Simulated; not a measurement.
# GdBi (Fm-3m): seeking the equilibrium cell, part 2 of 2

Aim: the volume at which the pressure of GdBi (Fm-3m) vanishes.

DFT PBE+U (U_eff = 6 eV on Gd 4f), scalar-relativistic, plane waves, PAW.

### 4 Next volume, run 3

input.yaml

```yaml
crystal:
  lattice:
    - [0.0, 3.1984019428, 3.1984019428]
    - [3.1984019428, 0.0, 3.1984019428]
    - [3.1984019428, 3.1984019428, 0.0]
  atoms:
    - { symbol: Gd, position: [0.0, 0.0, 0.0], spin: 7.77 }
    - { symbol: Bi, position: [0.5, 0.5, 0.5] }
basis:
  ecutwfc: 420
  ecutrho_ratio: 4
kpoints:
  mp_grid: { grid: [8, 8, 8] }
hamiltonian:
  xc: pbe
  hubbard:
    sites:
      - { species: Gd, l: f, u_eff: 6.0, starting_ns: start.occupation_matrices }
    ns_hold: { iters: 6 }
scf:
  occupations: { method: gaussian, width: 0.05 }
  lower_state_search: "off"
output:
  forces: true
  stress: true
  eigenvalues: true
  populations: true
  hubbard: { sites: [{ species: Gd, l: f }] }
magnetization:
  spin_polarized: true
```

start.occupation_matrices holds the open shells' occupation matrices from the neighbouring geometry.

Launch:

```sh
$ dft run input.yaml --threads 8 --pin off --max-ram 22528MiB --backend cpu --events-out ev --progress --plain --runs-dir out
```

Output:

```text
Warning: RAYON_NUM_THREADS=8 ignored (pool sized by the plan → 8); use --threads N
Gd: projections on atomic orbitals take those of the free atom [Kr 4d10] 4f7 5s2 5p6 5d1 6s2, of charge +0.00 (hamiltonian.pseudopotentials.projection_atoms); the dataset's partial waves leave at most 2.5e-4 of an orbital's norm unspanned inside its sphere
Bi: projections on atomic orbitals take those of the free atom [Xe 4f14] 5d10 6s2 6p3, of charge +0.00 (hamiltonian.pseudopotentials.projection_atoms); the dataset's partial waves leave at most 4.7e-5 of an orbital's norm unspanned inside its sphere
hamiltonian.hubbard.sites[].starting_ns: atoms 0 take their starting occupation matrices from start.occupation_matrices, whose run converged (SHA-256 )
Engine: dft, x86_64-unknown-linux-gnu
Pseudopotentials: kind: paw
Pseudopotential: Gd, paw, valence charge 18, recommended cutoff 420 eV (normal), Gd.paw
Pseudopotential: Bi, paw, valence charge 15, recommended cutoff 420 eV (normal), Bi.paw
Functional definition: PBE
  parameter kappa = 0.804
  parameter beta = 0.06672455060314922
  exchange = pbe_x(kappa = kappa, mu = beta*pi^2/3)
  correlation = pbe_c(beta = beta)
Crystal: 2 atoms, lattice volume = 65.438 Å³
Basis set: ecut = 420 eV, 1243 PW (Γ), exchange–correlation on 64×64×64 points (8 copies of the dense FFT grid, shifted against one another)
Bands: 25, of which v1, the nominal top of the filled ones, is band 17 counted from 1 (16 counted from 0)
Symmetry: 48 space group operations
Space group: Fm-3m (ITA 225), of the structure as read, at distance tolerance 4.0e-5 Å
Magnetic group: BNS 225.116 (UNI 1618), of the structure as read, at distance tolerance 4.0e-5 Å
k-points: 29 of 512
Non-local potential: Gd, projectors of the file, l = 0: 3, l = 1: 2, l = 2: 2, l = 3: 3
Non-local potential: Bi, projectors of the file, l = 0: 2, l = 1: 2, l = 2: 2, l = 3: 2
PAW form: soft (Blöchl's): semilocal exchange-correlation on the pseudo side does not see the compensation charge
PAW one-centre angular grid: Gd, 590 points (default); XC on 64 Gauss nodes
PAW one-centre angular grid: Bi, 590 points (default); XC on 64 Gauss nodes
Initial density: superposition of atomic densities (chi_scale 0.1, normalization cell, long waves kept (reshape's long-wave potential 0.00 eV rms))
Starting moments: Σ|m| = 7.77 μB on 1 of 2 sites
Initial wavefunctions: pseudopotential atomic-orbital guess
Functional: x = pbe(κ = 0.804, μ = 0.2195149727645171), c = pbe(β = 0.06672455060314922)
iter 1 solved again at ethr=2.96e-3 eV; its pass at ethr=3.10e-3 eV (dr2=9.76e-1 eV) is discarded
SCF iter   1: F=—  HF=-21727.448246 eV  |F-HF|=—  |Δ(HF+E_count)|=         —  Δρ=1.88e-1 (↑1.64e-1 ↓1.88e-1)  dr2=9.81e-1  dr2_m=1.84e1  M=7.257 μB ∫|m|=7.591 μB  β_m=1.00  ethr=2.96e-3  ⟨swp⟩=1.0  Hψ=7653  notcnv=0
preconditioner: auto → none  [insulator: Δε(μ)=0.085 eV  Ē_g=15.995 eV  σ=0.050 eV  W_gap=0.52  n_scr=14 (ndim 8)  ℏωp=25.6 eV  f_vac=0.000  D(μ)=0.81/eV (n_scr^D=0)  ε∞_Penn≈3.6]
SCF iter   2: F=—  HF=-21724.243850 eV  |F-HF|=—  |Δ(HF+E_count)|=    3.20e0  Δρ=2.25e-2 (↑1.09e-2 ↓2.25e-2)  dr2=1.94e-1  dr2_m=1.07e-1  M=7.042 μB ∫|m|=7.326 μB  β_m=0.30  ethr=2.96e-3  ⟨swp⟩=2.5  Hψ=2971  notcnv=0
SCF iter   3: F=—  HF=-21727.632258 eV  |F-HF|=—  |Δ(HF+E_count)|=    3.39e0  Δρ=1.16e-2 (↑8.95e-3 ↓1.16e-2)  dr2=3.01e-2  dr2_m=5.01e-2  M=7.032 μB ∫|m|=7.297 μB  β_m=0.30  ethr=5.88e-4  ⟨swp⟩=2.0  Hψ=3104  notcnv=0  defer=28
SCF iter   4: F=—  HF=-21729.133520 eV  |F-HF|=—  |Δ(HF+E_count)|=    1.50e0  Δρ=6.99e-3 (↑5.48e-3 ↓6.99e-3)  dr2=6.93e-3  dr2_m=2.08e-2  M=7.034 μB ∫|m|=7.282 μB  β_m=0.30  ethr=9.13e-5  ⟨swp⟩=2.5  Hψ=3067  notcnv=0  defer=28
SCF iter   5: F=—  HF=-21729.811177 eV  |F-HF|=—  |Δ(HF+E_count)|=   6.78e-1  Δρ=4.40e-3 (↑3.64e-3 ↓4.40e-3)  dr2=5.63e-4  dr2_m=9.60e-3  M=7.034 μB ∫|m|=7.270 μB  β_m=0.30  ethr=2.10e-5  ⟨swp⟩=2.5  Hψ=3031  notcnv=0  defer=28
SCF iter   6: F=—  HF=-21730.125536 eV  |F-HF|=—  |Δ(HF+E_count)|=   3.14e-1  Δρ=2.87e-3 (↑2.87e-3 ↓2.58e-3)  dr2=7.31e-5  dr2_m=4.43e-3  M=7.032 μB ∫|m|=7.260 μB  β_m=0.30  ethr=1.71e-6  ⟨swp⟩=2.4  Hψ=2825  notcnv=0  defer=29
Mixer restart at iter 6: flushing history
spin-set hold released at iteration 6 (site moments contracting): the magnetisation degrees of freedom join the quasi-Newton model from the next iteration; the mixer history was flushed
SCF iter   7: F=—  HF=-21730.278270 eV  |F-HF|=—  |Δ(HF+E_count)|=   1.53e-1  Δρ=1.84e-3 (↑1.84e-3 ↓1.60e-3)  dr2=3.03e-5  dr2_m=1.77e-3  M=7.031 μB ∫|m|=7.251 μB  β_m=0.30  ethr=2.21e-7  ⟨swp⟩=3.0  Hψ=3322  notcnv=0  defer=29
Mixer restart at iter 7: flushing history
SCF iter   8: F=—  HF=-21730.429401 eV  |F-HF|=—  |Δ(HF+E_count)|=         —  Δρ=9.03e-4 (↑9.03e-4 ↓6.56e-4)  dr2=5.68e-5  dr2_m=3.63e-4  M=7.027 μB ∫|m|=7.230 μB  β_m=0.30  ethr=9.17e-8  ⟨swp⟩=3.4  Hψ=3986  notcnv=0  defer=31
SCF iter   9: F=—  HF=-21730.429464 eV  |F-HF|=—  |Δ(HF+E_count)|=   6.32e-5  Δρ=6.59e-4 (↑6.59e-4 ↓4.79e-4)  dr2=2.28e-5  dr2_m=1.94e-4  M=7.027 μB ∫|m|=7.228 μB  β_m=0.63  ethr=9.17e-8  ⟨swp⟩=2.0  Hψ=2388  notcnv=0  defer=31
SCF iter  10: F=—  HF=-21730.429563 eV  |F-HF|=—  |Δ(HF+E_count)|=   9.89e-5  Δρ=5.51e-5 (↑5.51e-5 ↓4.42e-5)  dr2=2.22e-6  dr2_m=1.30e-6  M=7.026 μB ∫|m|=7.224 μB  β_m=0.63  ethr=6.91e-8  ⟨swp⟩=2.1  Hψ=2384  notcnv=0  defer=31
SCF iter  11: F=—  HF=-21730.429565 eV  |F-HF|=—  |Δ(HF+E_count)|=   2.07e-6  Δρ=2.42e-5 (↑1.53e-5 ↓2.42e-5)  dr2=7.35e-7  dr2_m=1.73e-7  M=7.026 μB ∫|m|=7.224 μB  β_m=0.57  ethr=6.73e-9  ⟨swp⟩=2.3  Hψ=2258  notcnv=0  defer=31
SCF iter  12: F=-21730.429566 eV  HF=-21730.429566 eV  |F-HF|=2.55e-7  |Δ(HF+E_count)|=   2.51e-7  Δρ=1.21e-5 (↑1.21e-5 ↓1.08e-5)  dr2=1.34e-8  dr2_m=7.74e-8  M=7.026 μB ∫|m|=7.223 μB  ethr=3.03e-10  ⟨swp⟩=6.2  Hψ=7276  notcnv=0
SCF 1 converged in 12 iterations: F = -21730.429566 eV  dr2 = 1.34e-8
SCF converged after 12 iterations
Magnetization: 7.0264 μB (20.0132 up, 12.9868 down)
Absolute magnetization: 7.2250 μB (∫|ρ↑−ρ↓|, with the PAW one-centre terms)
Spin contamination: 0.0176 ħ² per cell (⟨S²⟩ above its minimum at these occupations)
Per-site moments (μB) at R_I (Å): [(7.0690574003138, 1.3193408014049999), (-0.07573278802711704, 1.3193408014049999)]
Free energy (F): -21730.429566 eV
Harris-Foulkes:  -21730.429566 eV  (|F-HF|=2.55e-7)
Internal energy: -21730.428710 eV  (E = F + TS)
E sigma→0 (E₀):  -21730.429138 eV
Entropy (-TS):   -0.000856 eV (-0.428 meV/atom)
Fermi energy:    11.441447 eV
--- Per-component energies (eV) ---
  E_band       = -156.008588
  E_kinetic    = 707.713715
  E_local      = -3678.484011  (includes V_loc(G=0)·N_el)
  E_nonlocal   = 842.601482
  E_hartree    = 1389.245237
  E_xc         = -384.828317
  E_vxc        = -397.829100  (∫ρ·V_xc dr)
  E_hubbard    = 0.071633  (on-site DFT+U / exact-exchange correction)
  E_vhub       = -20.914972  (the Hubbard potential's part of the band-sum identity)
  E_paw        = -17111.350281  (= ΣΔE_a)
  E_vpaw       = -387.590544  (= ΣTr[D̂ρ^β])
  E_aug_tail   = -0.000439  (compensation charges beyond the density's cutoff)
  E_ewald      = -3495.397729
  E_smearing   = -0.000856  (= −TS)
  E_closure    = -0.000000  (closes the sum)
  Σ components = -21730.429566   (vs F -21730.429566, Δ=0.00e0)
--- Specified on-site occupations, and those of the state reported ---
  electrons in the specified blocks: 7.0194 specified, 7.0194 found
  site 0 (l=f) ↓: largest change of an orbital's occupation 0.0000; electrons 0.0217 specified, 0.0217 found; spectral distance 0.0000
  site 0 (l=f) ↑: largest change of an orbital's occupation 0.0000; electrons 6.9977 specified, 6.9977 found; spectral distance 0.0000
--- Forces (eV/Å), atoms counted from 1 ---
  atom   1  Gd    -0.00000000     0.00000000     0.00000000
  atom   2  Bi     0.00000000    -0.00000000     0.00000000
  max |Σ_I F_I| component: 1.83e-28 eV/Å
--- Stress (GPa, compression-positive) ---
        0.036300      -0.000000       0.000000
        0.000000       0.036300       0.000000
        0.000000      -0.000000       0.036300
  P = ⅓ Tr σ = 0.0363 GPa (0.363 kbar)
--- Band table (eV; the first three rows and the last of 58) ---
  k-point 0 ↑: bands = ["-34.5168", "-11.8159", "-11.8159", "-11.8159", "-10.4941", "-10.4941", "-10.4404", "-10.4404", "-10.4404", "0.4174", "2.7497", "2.7573", "2.7573", "2.7573", "2.7825", "2.7825", "2.7825", "12.2090", "12.2090", "12.2090", "12.3706", "12.3706", "12.3706", "12.8583", "12.8583"]
  k-point 1 ↑: bands = ["-34.5164", "-11.8301", "-11.8290", "-11.8290", "-10.4792", "-10.4792", "-10.4388", "-10.4388", "-10.4384", "0.5414", "2.7519", "2.7609", "2.7609", "2.7634", "2.7800", "2.7800", "2.7827", "10.6521", "11.2788", "11.2788", "12.4542", "12.4542", "12.5641", "14.0938", "14.0938"]
  k-point 2 ↑: bands = ["-34.5155", "-11.8641", "-11.8595", "-11.8595", "-10.4463", "-10.4463", "-10.4334", "-10.4330", "-10.4330", "0.8635", "2.7569", "2.7690", "2.7690", "2.7747", "2.7747", "2.7831", "2.7872", "8.9770", "10.3480", "10.3480", "12.7632", "12.8736", "12.8736", "15.6830", "15.6830"]
  k-point 28 ↓: bands = ["-31.4015", "-10.5897", "-10.5055", "-10.4574", "-10.4574", "-10.4425", "-9.6042", "-9.6042", "-9.4890", "1.3312", "9.3214", "9.3489", "9.3489", "13.6336", "13.6336", "14.0192", "14.0192", "14.0370", "14.0735", "14.0817", "14.4491", "14.4491", "14.5789", "15.3717", "15.6159"]
Occupation matrices written to <dir>
--- Löwdin populations: 2 sites ---
  site symbol       q [e]    m [muB]
     0     Gd     17.5277     7.1642
     1     Bi     15.4307    -0.1399
  spilling = 0.001259 (of n_electrons = 33.000000)
--- Occupation matrices: 1 shell (run DFT+U table (all-electron-ortho-atomic); ε = 3.35e-4) ---
  Gd0 f_4F: site group Oh (m-3m)
  Gd0 f_4F up     Tr n = 6.9977  λ = 1.000 1.000 1.000 1.000 1.000 1.000 1.000  [7× z3 0.14 (T1u 0.43) T1u(0.43)]
  Gd0 f_4F dn     Tr n = 0.0217  λ = 0.000 0.002 0.002 0.002 0.005 0.005 0.005  [xyz 1.00 (A2u 1.00) A2u(1.00) | 3× z(x2-y2) 0.33 (T2u 1.00) T2u(1.00) | 3× z3 0.33 (T1u 1.00) T1u(1.00)]
  specified occupation → Gd0 f_4F up: matrix, ‖Δ‖_F = 0.0000, Tr Δ = -0.0000, displaced = 0.0000, d_λ = 0.0000; orbital distance = 0.0000
  specified occupation → Gd0 f_4F dn: matrix, ‖Δ‖_F = 0.0000, Tr Δ = +0.0000, displaced = 0.0000, d_λ = 0.0000; orbital distance = 0.0000
  Tr n, λ and their labels are of the run-group-symmetrised matrices; stabiliser: 48 of 96 elements of G0×{1,Θ} (closed), max defect 3.9e-15 at τ = 7.1e-5
```

Wall time 1.2 s (8 threads of Intel Xeon 6975P-C (Granite Rapids), shared host); peak memory 0.57 GiB.

This gives: volume 32.719 Å³/atom, pressure 0.04 GPa, metallic, moments in the atoms' spheres Gd 7.07; Bi -0.08 μB.

### 5 The runs together

```csv
run,functional,volume (Å³/atom),pressure (GPa),energy from the first of its functional (meV/atom),k mesh
1,PBE,32.589,0.36,0.0,4×4×4
2,PBE,32.589,0.24,-21.7,8×8×8
3,PBE,32.719,0.04,-21.8,8×8×8
```

### 6 Outcome

What follows sums up all 2 parts. Changes of volume or cell count from the first structure of part 1.

| quantity | value |
| --- | --- |
| volume | 32.719 Å³/atom |
| pressure | 0.04 GPa |
| conventional cell | a = 6.397 Å, b = 6.397 Å, c = 6.397 Å, α = 90.00°, β = 90.00°, γ = 90.00° |
| gap on the mesh | none (metal) |
| moments in the spheres | Gd 7.07; Bi -0.08 μB |

What this shows: The volume went from 32.59 to 32.72 Å³/atom (+0.4 %), where 0.04 GPa is left. Only the order of the starting moments is followed; others weren't tried in this session. Open d and f shells can converge to several self-consistent states; these numbers belong to the ones reached here. Spin–orbit coupling is left out, though the cell holds Bi; in elements this heavy it can shift levels and gaps by tenths of an eV.
